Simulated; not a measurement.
**Li2RhN2 (P-3m1): charge-density difference against the sublattices in Python**

Wanted for Li2RhN2 (P-3m1): a charge-density difference against the sublattices.

All numbers are computed with an electronic-structure code, driven from Python. Level of theory: DFT PBEsol+D4, plane waves, PAW.

**1. The structure**

It takes space group P-3m1 (No. 164, trigonal). Conventional cell: a = 3.221 Å, b = 3.221 Å, c = 5.076 Å, α = 90.00°, β = 90.00°, γ = 120.00°. Li (site symmetry 3m) has 4 N at 2.00 to 2.21 Å as nearest neighbours. Around Rh (site symmetry -3m) lie 6 N at 2.14 Å. N (site symmetry 3m) is surrounded by 4 Li at 2.00 to 2.21 Å and 3 Rh at 2.14 Å.

No structure file is read: the coordinates are typed or built in the script.

**2. The code**

The input, drho_li2rhn2.py:

```python
"""Density difference of Li2RhN2 against its sublattices."""

import warnings

import dft as az
import numpy as np

VECTORS = np.array([
    [3.22146, 0.0, 0.0],
    [-1.61073, 2.78987, 0.0],
    [0.0, 0.0, 5.07597],
])
SITES = [
    ("Li", [2 / 3, 1 / 3, 0.35449]),
    ("Li", [1 / 3, 2 / 3, 0.64551]),
    ("Rh", [0.0, 0.0, 0.0]),
    ("N", [2 / 3, 1 / 3, 0.79069]),
    ("N", [1 / 3, 2 / 3, 0.20931]),
]


def make_crystal(cell):
    crystal = az.Crystal(lattice=az.Lattice.of(cell))
    for symbol, position in SITES:
        crystal = crystal.atom(symbol, position)
    return crystal

warnings.simplefilter("ignore", az.DeckWarning)

# one cutoff and one grid for all runs, so that the fields can be subtracted
def solve(crystal):
    return (
        crystal.calculation()
        .functional("PBEsol", dispersion="D4")
        .occupations("methfessel_paxton", width=300 * az.meV)
        .mixing("anderson", beta=0.5)
        .scf(tolerance=1e-06, extra_bands=6)
        .basis(460, grid_basis="typed")
        .kpoints(8, 8, 5)
        .density()
        .run(threads=1)
    )


whole = solve(make_crystal(VECTORS))
difference = whole.density().channels[0].density_e_per_ang3.copy()
binding = whole.report["free_energy_ev"]
for element in ["Li", "Rh", "N"]:
    part = az.Crystal(lattice=az.Lattice.of(VECTORS))
    for symbol, position in SITES:
        if symbol == element:
            part = part.atom(symbol, position)
    alone = solve(part)
    difference -= alone.density().channels[0].density_e_per_ang3
    binding -= alone.report["free_energy_ev"]
    print(f"{element} sublattice: {alone.report['n_electrons']:g} electrons, {alone.report['n_iterations']} iterations")

voxel = abs(np.linalg.det(VECTORS)) / difference.size
print(f"energy of the crystal less its unpolarised sublattices: {binding / len(SITES):.4f} eV/atom")
print(f"net charge of the difference {difference.sum() * voxel:.5f} e, charge rearranged {0.5 * np.abs(difference).sum() * voxel:.3f} e")
print(f"extremes {difference.min():.4f} and {difference.max():.4f} e/A^3")
for (symbol, position) in SITES:
    index = tuple(int(round(p * n)) % n for p, n in zip(position, difference.shape))
    print(f"  change of the pseudo-density at the grid point nearest {symbol}: {difference[index]:+.4f} e/A^3")
```

**3. The run**

The run is started by

```sh
$ python drho_li2rhn2.py
```

Standard output:

```text
Li sublattice: 6 electrons, 5 iterations
Rh sublattice: 17 electrons, 7 iterations
N sublattice: 10 electrons, 6 iterations
energy of the crystal less its unpolarised sublattices: -3.8438 eV/atom
net charge of the difference -0.00000 e, charge rearranged 1.162 e
extremes -0.9888 and 0.6611 e/A^3
  change of the pseudo-density at the grid point nearest Li: -0.0261 e/A^3
  change of the pseudo-density at the grid point nearest Li: -0.0261 e/A^3
  change of the pseudo-density at the grid point nearest Rh: -0.1515 e/A^3
  change of the pseudo-density at the grid point nearest N: -0.0593 e/A^3
  change of the pseudo-density at the grid point nearest N: -0.0593 e/A^3
```

Run time: 6.2 s. Hardware: 1 thread of Arm Neoverse V1, shared host; peak memory 0.39 GiB.

**4. What the script built**

Run 4 starts from these 2 atoms:

```xyz
2
Lattice="3.221 0.000 0.000 -1.611 2.790 0.000 0.000 0.000 5.076" Properties=species:S:1:pos:R:3 pbc="T T T"
N     1.611    0.930    4.014
N     0.000    1.860    1.062
```

**5. The runs side by side**

From the records of these 4 runs:

```tsv
run	system	space group	energy (eV/atom)	volume (Å³/atom)	SCF cycles	CPU time (s)
1	Li2RhN2 (5 atoms)	P-3m1	-1500.6116	9.12	8	2.8
2	Li (2 atoms)	P-3m1	-202.6550	22.81	5	0.72
3	Rh (1 atom)	P6/mmm	-6334.8179	45.62	7	0.88
4	N (2 atoms)	P-3m1	-371.8556	22.81	6	0.94
```

Energies are free energies F = E - TS of the smeared occupations. Totals carry meaning only in balanced differences at one level of theory.

**6. Results**

| quantity | value |
| --- | --- |
| crystal less its sublattices | -3.8438 eV/atom |
| runs compared | 4 |

All 4 runs converged (5 to 8 cycles). Notes:
- Spin is left out of this run.
- The mesh is modest for a metal, so energies can be off by several to tens of meV an atom and pressures by half a GPa or more; differences at equal mesh fare better.
- Grid values close to the nuclei reflect the PAW or pseudopotential construction, not the all-electron fields.
- This cell is a computed structure, which may not be the phase found in nature.
- Charge moved counts every rearrangement, bonding and polarisation too, and is no transfer between atoms; the bare sublattices are artificial references.
